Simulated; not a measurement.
# CO on a two-dimensional sheet of WS₂: a line through an energy map, part 3 of 4

One line of a two-coordinate grid on CO on a two-dimensional sheet of WS₂ (12 atoms of substrate and one adsorbate in a 2 × 2 cell): height of the CO axis above the plane of S9 is varied, at distance C13-O14 = 1.040 Å.

DFT PBE+D3(BJ), scalar-relativistic, plane waves, PAW. The steps go on from the part before.

### Step 9. Grid point (1.040 Å, 3.60 Å)

Input file input.yaml:

```yaml
crystal:
  lattice:
    - [6.3190913775, 1.0e-10, 0.0]
    - [-3.1595456888, 5.4724936617, 0.0]
    - [0.0, 0.0, 21.1521285952]
  atoms:
    - { symbol: S, position: [0.1666666667, 0.3333333333, 0.1891062633] }
    - { symbol: S, position: [0.1666666667, 0.8333333333, 0.1891062633] }
    - { symbol: S, position: [0.6666666667, 0.3333333333, 0.1891062633] }
    - { symbol: S, position: [0.6666666667, 0.8333333333, 0.1891062633] }
    - { symbol: W, position: [0.3333333333, 0.1666666667, 0.2636171675] }
    - { symbol: W, position: [0.3333333333, 0.6666666667, 0.2636171675] }
    - { symbol: W, position: [0.8333333333, 0.1666666667, 0.2636171675] }
    - { symbol: W, position: [0.8333333333, 0.6666666667, 0.2636171675] }
    - { symbol: S, position: [0.1666666667, 0.3333333333, 0.3381280784] }
    - { symbol: S, position: [0.1666666667, 0.8333333333, 0.3381280784] }
    - { symbol: S, position: [0.6666666667, 0.3333333333, 0.3381280784] }
    - { symbol: S, position: [0.6666666667, 0.8333333333, 0.3381280784] }
    - { symbol: C, position: [0.8343763548, 0.8333333333, 0.5083237154] }
    - { symbol: O, position: [0.9989569785, 0.8333333333, 0.5083237154] }
basis:
  ecutwfc: 420
kpoints:
  mp_grid: { grid: [6, 6, 1] }
hamiltonian:
  xc: pbe
  pseudopotentials: { kind: paw, paw: { folder: soft_1 } }
  dispersion: d3bj
scf:
  occupations: { method: gaussian, width: 0.05 }
output:
  forces: true
  eigenvalues: true
  write_density: true
  write_potential: true
  elf: true
  volumetric_format: npy
efield:
  axis: 3
  dipole_correction: true
  ramp_width: 0.04
```

Started as:

```bash
$ dft run input.yaml --threads 2 --pin off --max-ram 6144MiB --backend cpu --events-out ev --progress --plain --runs-dir out
```

The log of the run:

```text
Warning: RAYON_NUM_THREADS=2 ignored (pool sized by the plan → 2); use --threads N
Engine: dft, x86_64-unknown-linux-gnu
Pseudopotentials: kind: paw
Pseudopotential: S, paw, valence charge 6, recommended cutoff 420 eV (normal), <dir>
Pseudopotential: W, paw, valence charge 14, recommended cutoff 420 eV (normal), <dir>
Pseudopotential: C, paw, valence charge 4, recommended cutoff 420 eV (normal), <dir>
Pseudopotential: O, paw, valence charge 6, recommended cutoff 420 eV (normal), <dir>
Functional definition: PBE
  parameter kappa = 0.804
  parameter beta = 0.06672455060314922
  exchange = pbe_x(kappa = kappa, mu = beta*pi^2/3)
  correlation = pbe_c(beta = beta)
Crystal: 14 atoms, lattice volume = 731.466 Å³
Basis set: ecut = 420 eV, 14291 PW (Γ), exchange–correlation on 90×90×288 points (8 copies of the dense FFT grid, shifted against one another)
Bands: 71, of which v1, the nominal top of the filled ones, is band 57 counted from 1 (56 counted from 0)
Symmetry: 1 space group operations
Space group: P1 (ITA 1), of the structure as read, at distance tolerance 9.0e-5 Å
k-points: 20 of 36 (time reversal used)
Non-local potential: S, projectors of the file, l = 0: 2, l = 1: 2, l = 2: 1
Non-local potential: W, projectors of the file, l = 0: 3, l = 1: 2, l = 2: 2, l = 3: 1
Non-local potential: C, projectors of the file, l = 0: 2, l = 1: 2, l = 2: 1
Non-local potential: O, projectors of the file, l = 0: 2, l = 1: 2, l = 2: 1
PAW form: soft (Blöchl's): semilocal exchange-correlation on the pseudo side does not see the compensation charge
PAW one-centre angular grid: S, 110 points (default); XC on 64 Gauss nodes
PAW one-centre angular grid: W, 590 points (default); XC on 64 Gauss nodes
PAW one-centre angular grid: C, 110 points (default); XC on 64 Gauss nodes
PAW one-centre angular grid: O, 110 points (default); XC on 64 Gauss nodes
Initial wavefunctions: pseudopotential atomic-orbital guess
Functional: x = pbe(κ = 0.804, μ = 0.2195149727645171), c = pbe(β = 0.06672455060314922)
SCF iter   1: F=—  HF=-49592.809646 eV  |F-HF|=—  |Δ(HF+E_count)|=         —  Δρ=3.74e-2  dr2=8.90e0  ethr=3.10e-3  p=-0.000 e·Å  D=-3.72e-7 V/Å  ΔV_dip=0.00 eV  dr2_dipole=2.64e-5  V_vac-E_F(+/−)=5.80/5.80 eV  ⟨swp⟩=8.8  Hψ=7889  notcnv=0
efield: sawtooth ramp at fractional position 0.8287 (placed from the atoms, in the widest stretch of the axis that holds none; the zero of the levels goes with the place), width 0.0400; the density the first Hamiltonian is built on has a dipole p = -0.000 e·Å; the dipole correction subtracts the counter field D = -3.72e-7 V/Å, which shifts the + side's vacuum level by +0.00 eV against the − side's; the planar-averaged density in the ramp window peaks in size at 6.9e-7 e/Å³
preconditioner: auto → Resta (q_TF=auto, 2.001 Å⁻¹)  ε∞=2.9  [insulator: Δε(μ)=1.923 eV  Ē_g=9.018 eV  σ=0.050 eV  W_gap=1.00  n_scr=84 (ndim 8)  ℏωp=12.3 eV  f_vac=0.618  D(μ)=0.00/eV (n_scr^D=0)  ε∞_Penn≈2.9  vacuum switching on, ρ_ref=5.9e-3 e/Å³]
SCF iter   2: F=—  HF=-49590.319389 eV  |F-HF|=—  |Δ(HF+E_count)|=    2.49e0  Δρ=1.55e-2  dr2=1.83e0  ethr=3.10e-3  p=0.004 e·Å  D=9.76e-4 V/Å  ΔV_dip=-0.02 eV  dr2_dipole=5.28e-5  V_vac-E_F(+/−)=5.56/5.59 eV  ⟨swp⟩=3.0  Hψ=3332  notcnv=0  defer=149
SCF iter   3: F=—  HF=-49590.008121 eV  |F-HF|=—  |Δ(HF+E_count)|=   3.11e-1  Δρ=8.26e-3  dr2=6.24e-1  ethr=1.61e-3  p=0.001 e·Å  D=1.84e-4 V/Å  ΔV_dip=-0.00 eV  dr2_dipole=2.14e-5  V_vac-E_F(+/−)=4.79/4.79 eV  ⟨swp⟩=3.2  Hψ=2467  notcnv=0  defer=149
SCF iter   4: F=—  HF=-49589.903583 eV  |F-HF|=—  |Δ(HF+E_count)|=   1.05e-1  Δρ=2.37e-3  dr2=3.87e-2  ethr=5.47e-4  p=0.005 e·Å  D=1.12e-3 V/Å  ΔV_dip=-0.02 eV  dr2_dipole=4.45e-5  V_vac-E_F(+/−)=4.86/4.88 eV  ⟨swp⟩=3.1  Hψ=2569  notcnv=0  defer=149
SCF iter   5: F=—  HF=-49589.904197 eV  |F-HF|=—  |Δ(HF+E_count)|=   6.13e-4  Δρ=1.64e-3  dr2=2.12e-2  ethr=3.39e-5  p=-0.000 e·Å  D=-4.87e-5 V/Å  ΔV_dip=0.00 eV  dr2_dipole=1.98e-4  V_vac-E_F(+/−)=4.74/4.74 eV  ⟨swp⟩=2.0  Hψ=2257  notcnv=0  defer=149
SCF iter   6: F=—  HF=-49589.900470 eV  |F-HF|=—  |Δ(HF+E_count)|=   3.73e-3  Δρ=2.53e-4  dr2=5.87e-4  ethr=1.86e-5  p=0.005 e·Å  D=1.12e-3 V/Å  ΔV_dip=-0.02 eV  dr2_dipole=4.96e-5  V_vac-E_F(+/−)=4.73/4.76 eV  ⟨swp⟩=2.0  Hψ=2012  notcnv=0  defer=149
SCF iter   7: F=—  HF=-49589.900733 eV  |F-HF|=—  |Δ(HF+E_count)|=   2.63e-4  Δρ=1.64e-4  dr2=1.14e-3  ethr=5.15e-7  p=-0.001 e·Å  D=-3.00e-4 V/Å  ΔV_dip=0.01 eV  dr2_dipole=2.45e-4  V_vac-E_F(+/−)=4.73/4.73 eV  ⟨swp⟩=3.7  Hψ=2942  notcnv=0  defer=149
SCF iter   8: F=—  HF=-49589.900642 eV  |F-HF|=—  |Δ(HF+E_count)|=   9.09e-5  Δρ=4.77e-5  dr2=1.61e-5  ethr=5.15e-7  p=0.003 e·Å  D=6.21e-4 V/Å  ΔV_dip=-0.01 eV  dr2_dipole=4.49e-7  V_vac-E_F(+/−)=4.72/4.73 eV  ⟨swp⟩=2.0  Hψ=1891  notcnv=0  defer=149
SCF iter   9: F=—  HF=-49589.900528 eV  |F-HF|=—  |Δ(HF+E_count)|=   1.14e-4  Δρ=8.04e-6  dr2=6.60e-7  ethr=1.41e-8  p=0.002 e·Å  D=5.66e-4 V/Å  ΔV_dip=-0.01 eV  dr2_dipole=9.00e-9  V_vac-E_F(+/−)=4.71/4.73 eV  ⟨swp⟩=2.0  Hψ=2091  notcnv=0  defer=149
SCF iter  10: F=—  HF=-49589.900529 eV  |F-HF|=—  |Δ(HF+E_count)|=   4.27e-7  Δρ=6.62e-6  dr2=9.15e-7  ethr=8.77e-11  p=0.002 e·Å  D=5.71e-4 V/Å  ΔV_dip=-0.01 eV  dr2_dipole=9.97e-10  V_vac-E_F(+/−)=4.71/4.73 eV  ⟨swp⟩=25.9  Hψ=14270  notcnv=0
SCF iter  11: F=—  HF=-49589.900528 eV  |F-HF|=—  |Δ(HF+E_count)|=   7.88e-8  Δρ=3.45e-6  dr2=2.41e-7  ethr=5.79e-10  p=0.002 e·Å  D=5.69e-4 V/Å  ΔV_dip=-0.01 eV  dr2_dipole=3.03e-10  V_vac-E_F(+/−)=4.71/4.73 eV  ⟨swp⟩=2.0  Hψ=1851  notcnv=0
SCF iter  12: F=-49589.900528 eV  HF=-49589.900528 eV  |F-HF|=1.56e-8  |Δ(HF+E_count)|=   2.35e-8  Δρ=1.03e-6  dr2=2.01e-8  ethr=8.77e-11  p=0.002 e·Å  D=5.70e-4 V/Å  ΔV_dip=-0.01 eV  dr2_dipole=6.78e-11  V_vac-E_F(+/−)=4.71/4.73 eV  ⟨swp⟩=10.5  Hψ=10138  notcnv=0
SCF 1 converged in 12 iterations: F = -49589.900528 eV  dr2 = 2.01e-8
WARN: The output density's exchange-correlation potential varies sharply where the density is thin. Do not read a vacuum level from v_tot or v_xc, or from such a field of the output density. On a cell that repeats whose density bears no net charge and no dipole along the vacuum's axis use v_es (v_loc + v_h of the components); under efield.dipole_correction with no amplitude use v_es + v_field, which holds any external_charges[].barrier, or the levels of the report's work_function block, which leave it out; under a non-zero efield.amplitude the vacuum is tilted and has no level; on a cell that repeats and bears such a dipole with no correction it is tilted too, and efield.dipole_correction with no amplitude gives each side of its ramp a level where efield: is served; in a cell that repeats whose density bears a net charge (total_charge, or a fill off its count) it is curved and has none; of a slab under crystal.periodic whose density bears no net charge use v_es, which has a level on each side, short of where the two are joined; of another it falls or rises all the way out and has none; of a slab beside external_charges read slab_vacuum_level instead, which it has where they leave it neutral. The grid or the basis barely resolves most such structure, and the values can differ between equally converged runs; as a rule a tighter scf.convergence.dr2_threshold does not remove it. Where the density itself ripples (under the LDA too) a higher basis.ecutwfc lessens it. The files hold the spikes' plane waves up to the density's cutoff. Files: v_tot_of_output_density and the like, and their columns of v_z.tsv (output.write_potential); v_xc_of_output_density and the like, and their columns of v_comp_z.tsv (output.write_potential_components). Measured: with its Gaussian average of σ = 0.25 Å subtracted twice, the exchange-correlation potential is over 0.1 eV at 4741 of the grid points where the equally averaged density (valence and model cores) is under 1e-3 e/Å³, and 1.78 eV at the most among them, at an averaged density of 8.8e-4 e/Å³. The input density's (outcome.potential() and, of a run that writes arrays, v_tot and v_xc) is over 0.1 eV, so measured, at 4742 points of its own thin density, 1.78 eV at the most. See output.write_potential in the manual, Limitations
SCF converged after 12 iterations
Free energy (F): -49589.900528 eV
Harris-Foulkes:  -49589.900528 eV  (|F-HF|=1.56e-8)
Internal energy: -49589.900528 eV  (E = F + TS)
E sigma→0 (E₀):  -49589.900528 eV
Fermi energy:    0.405854 eV
Dipole field:    D = 0.000576 V/Å  (p = 0.002327 e·Å, saw-weighted, corrected)
Work function:   Φ+ = 4.7133 eV   Φ− = 4.7255 eV
Levels:          The Fermi level and band energies are counted from a zero that moves with the ramp; work functions are not
--- Per-component energies (eV) ---
  E_band       = -2060.839065
  E_kinetic    = 2786.870118
  E_local      = -68944.406148  (includes V_loc(G=0)·N_el)
  E_nonlocal   = 257.224648
  E_hartree    = 33175.253368
  E_xc         = -1897.981062
  E_vxc        = -1732.660613  (∫ρ·V_xc dr)
  E_paw        = -39443.343743  (= ΣΔE_a)
  E_vpaw       = -778.461185  (= ΣTr[D̂ρ^β])
  E_aug_tail   = 0.001423  (compensation charges beyond the density's cutoff)
  E_efield     = 0.000001  (sawtooth field / dipole correction)
  E_vefield    = 0.088332  (∫n·V_field dr)
  E_ewald      = 24480.335156
  E_disp       = -3.854289  (pairwise vdW)
  E_smearing   = -0.000000  (= −TS)
  E_closure    = -0.000000  (closes the sum)
  Σ components = -49589.900528   (vs F -49589.900528, Δ=0.00e0)
--- Forces (eV/Å), atoms counted from 1 ---
  atom   1  S      0.00001494     0.00017578     0.00164226
  atom   2  S      0.00027329    -0.00019188     0.00074767
  atom   3  S     -0.00008403     0.00011530     0.00162048
  atom   4  S     -0.00014065    -0.00020774    -0.00074245
  atom   5  W     -0.00201924    -0.00050933     0.00392175
  atom   6  W      0.00258822     0.00010878     0.00582849
  atom   7  W      0.00263489    -0.00392386     0.00433188
  atom   8  W     -0.00306397     0.00343385     0.00256676
  atom   9  S     -0.00006956    -0.00172887     0.01326774
  atom  10  S      0.00628612     0.00176040     0.00038781
  atom  11  S     -0.00034215     0.00007077     0.01487465
  atom  12  S     -0.00463598     0.00201943    -0.00174289
  atom  13  C    -15.97838582    -0.00052193    -0.03016361
  atom  14  O     15.97696374    -0.00060050    -0.01654319
  max |Σ_I F_I| component: 1.98e-5 eV/Å
--- Band table (eV; the first three rows and the last of 20) ---
  k-point 0: bands = ["-74.5077", "-74.4897", "-74.4891", "-74.4885", "-38.9544", "-38.9539", "-38.9536", "-38.7736", "-38.7071", "-38.7065", "-38.7060", "-38.6806", "-38.6805", "-38.6801", "-38.5957", "-38.5957", "-25.4683", "-15.3876", "-13.7513", "-13.1956", "-13.1953", "-13.1942", "-12.9704", "-12.9703", "-12.9691", "-8.8997", "-7.5401", "-7.5216", "-7.1005", "-7.0997", "-7.0992", "-6.9718", "-5.7707", "-5.7695", "-5.7691", "-5.0125", "-5.0109", "-5.0097", "-3.9542", "-3.9540", "-3.9537", "-3.6677", "-3.3695", "-3.3694", "-2.7494", "-2.7486", "-2.7477", "-2.7130", "-2.1222", "-2.1221", "-1.7695", "-1.7691", "-1.7688", "-1.5037", "-1.5034", "-1.5017", "-0.6764", "2.3851", "2.3853", "2.3986", "2.3989", "2.3992", "2.5166", "2.5169", "2.8128", "2.8139", "2.8155", "3.4685", "3.4820", "3.4959", "4.0556"]
  k-point 1: bands = ["-74.5065", "-74.4906", "-74.4891", "-74.4888", "-38.9411", "-38.9409", "-38.9306", "-38.7691", "-38.7111", "-38.7065", "-38.7065", "-38.6941", "-38.6939", "-38.6748", "-38.6204", "-38.6014", "-25.4683", "-15.2701", "-13.7074", "-13.3909", "-13.2038", "-13.2031", "-13.0336", "-12.9638", "-12.9631", "-8.8999", "-7.5381", "-7.5227", "-6.9409", "-6.9401", "-6.8835", "-6.8323", "-5.7947", "-5.7943", "-5.5930", "-4.9925", "-4.9643", "-4.9634", "-3.9938", "-3.9928", "-3.8659", "-3.6747", "-3.6655", "-3.2541", "-3.0951", "-2.7045", "-2.7022", "-2.6891", "-2.4153", "-2.4145", "-2.3070", "-1.9550", "-1.8498", "-1.6740", "-1.2566", "-1.2563", "-0.7276", "2.2229", "2.2703", "2.2836", "2.2906", "2.2922", "2.4125", "2.4908", "2.6014", "2.7988", "2.8006", "3.4080", "3.5748", "3.5964", "3.8999"]
  k-point 2: bands = ["-74.5031", "-74.4938", "-74.4891", "-74.4890", "-38.9094", "-38.9092", "-38.8664", "-38.7569", "-38.7269", "-38.7268", "-38.7234", "-38.7066", "-38.7066", "-38.6873", "-38.6594", "-38.6170", "-25.4683", "-14.9350", "-13.8706", "-13.5827", "-13.2204", "-13.2196", "-13.1968", "-12.9508", "-12.9501", "-8.9002", "-7.5354", "-7.5248", "-6.5537", "-6.5533", "-6.4549", "-6.3674", "-5.8401", "-5.8399", "-5.1143", "-5.0716", "-4.8366", "-4.8355", "-4.3777", "-4.0913", "-4.0884", "-3.7948", "-3.6104", "-3.6007", "-3.3517", "-3.3496", "-2.9367", "-2.7370", "-2.5841", "-2.5814", "-2.5220", "-2.1043", "-1.9713", "-1.7946", "-1.1641", "-1.1638", "-0.9742", "1.7930", "2.0224", "2.0260", "2.0284", "2.0640", "2.1896", "2.2964", "2.8260", "2.8282", "3.0944", "3.1037", "3.1112", "3.1149", "3.9518"]
  k-point 19: bands = ["-74.4987", "-74.4981", "-74.4894", "-74.4888", "-38.8883", "-38.8878", "-38.7779", "-38.7772", "-38.7490", "-38.7484", "-38.7404", "-38.7399", "-38.7068", "-38.7064", "-38.6385", "-38.6380", "-25.4683", "-14.4370", "-14.4359", "-13.3998", "-13.3985", "-13.2285", "-13.2278", "-12.9444", "-12.9435", "-8.9028", "-7.5337", "-7.5232", "-6.3022", "-6.3012", "-6.0780", "-6.0758", "-5.8610", "-5.8608", "-5.0475", "-5.0465", "-4.7043", "-4.7042", "-4.4628", "-4.4568", "-4.1477", "-4.1408", "-3.8922", "-3.8889", "-3.6148", "-3.2130", "-3.2123", "-2.5116", "-2.5069", "-2.5066", "-2.5053", "-2.2490", "-2.2378", "-1.4594", "-1.4566", "-1.1532", "-1.1529", "1.7277", "1.7326", "1.8922", "1.8946", "2.0272", "2.0284", "2.6439", "2.6488", "2.8428", "2.8460", "2.8522", "2.8590", "3.5992", "3.5996"]
```

Wall time 35 s (2 threads of Intel Xeon 6975P-C (Granite Rapids), shared host); peak memory 1.4 GiB.

This gives gap on the mesh 1.92 eV; ionisation potential 5.67 eV; electron affinity 3.75 eV.

Density in a lattice plane of the grid's cell (edges 6.32 and 21.15 Å, at 0.833 of the third edge), which holds S and C and O.

Ten even steps from '0' (0.00 e/Å³) to '9' (7.49 e/Å³):
```
00000000
00000000
00000000
00000000
00000000
00000000
00000000
00000000
00000000
90000013
00000000
00000000
01100110
01000100
00000000
01100110
00000000
00000000
00000000
00000000
```
Columns run along the first of these edges and rows up along the second, over one cell in 8 and 20 even steps from the bottom left corner. Atoms in the plane (fractional): S at (0.17, 0.19), S at (0.67, 0.19), S at (0.17, 0.34), S at (0.67, 0.34), C at (0.83, 0.51), O at (1.00, 0.51).

ELF in the same plane.

Values, 12 rows by 6 columns:
```
0.00 0.00 0.00 0.00 0.00 0.00
0.00 0.00 0.00 0.00 0.00 0.00
0.00 0.00 0.00 0.00 0.00 0.00
0.00 0.00 0.00 0.00 0.00 0.00
0.13 0.07 0.00 0.20 0.82 0.29
0.44 0.79 0.00 0.48 0.99 0.15
0.02 0.54 0.13 0.10 0.36 0.02
0.72 0.00 0.70 0.72 0.00 0.69
0.21 0.32 0.23 0.21 0.32 0.23
0.67 0.69 0.64 0.67 0.69 0.64
0.02 0.31 0.02 0.02 0.31 0.02
0.00 0.00 0.00 0.00 0.00 0.00
```
Columns run along the first of these edges and rows up along the second, over one cell in 6 and 12 even steps from the bottom left corner. Atoms in the plane (fractional): S at (0.17, 0.19), S at (0.67, 0.19), S at (0.17, 0.34), S at (0.67, 0.34), C at (0.83, 0.51), O at (1.00, 0.51).

Both are smooth fields of the valence electrons: close to the nuclei they are not physical.

Outside the cores ELF peaks at 1.00 beside C, off the lines to its neighbours, 1.2 Å from C; 0.95 beside S, off the lines to its neighbours, 1.0 Å from S; 0.93 beside O, off the lines to its neighbours, 0.7 Å from O.

[end of part 3 of 4]
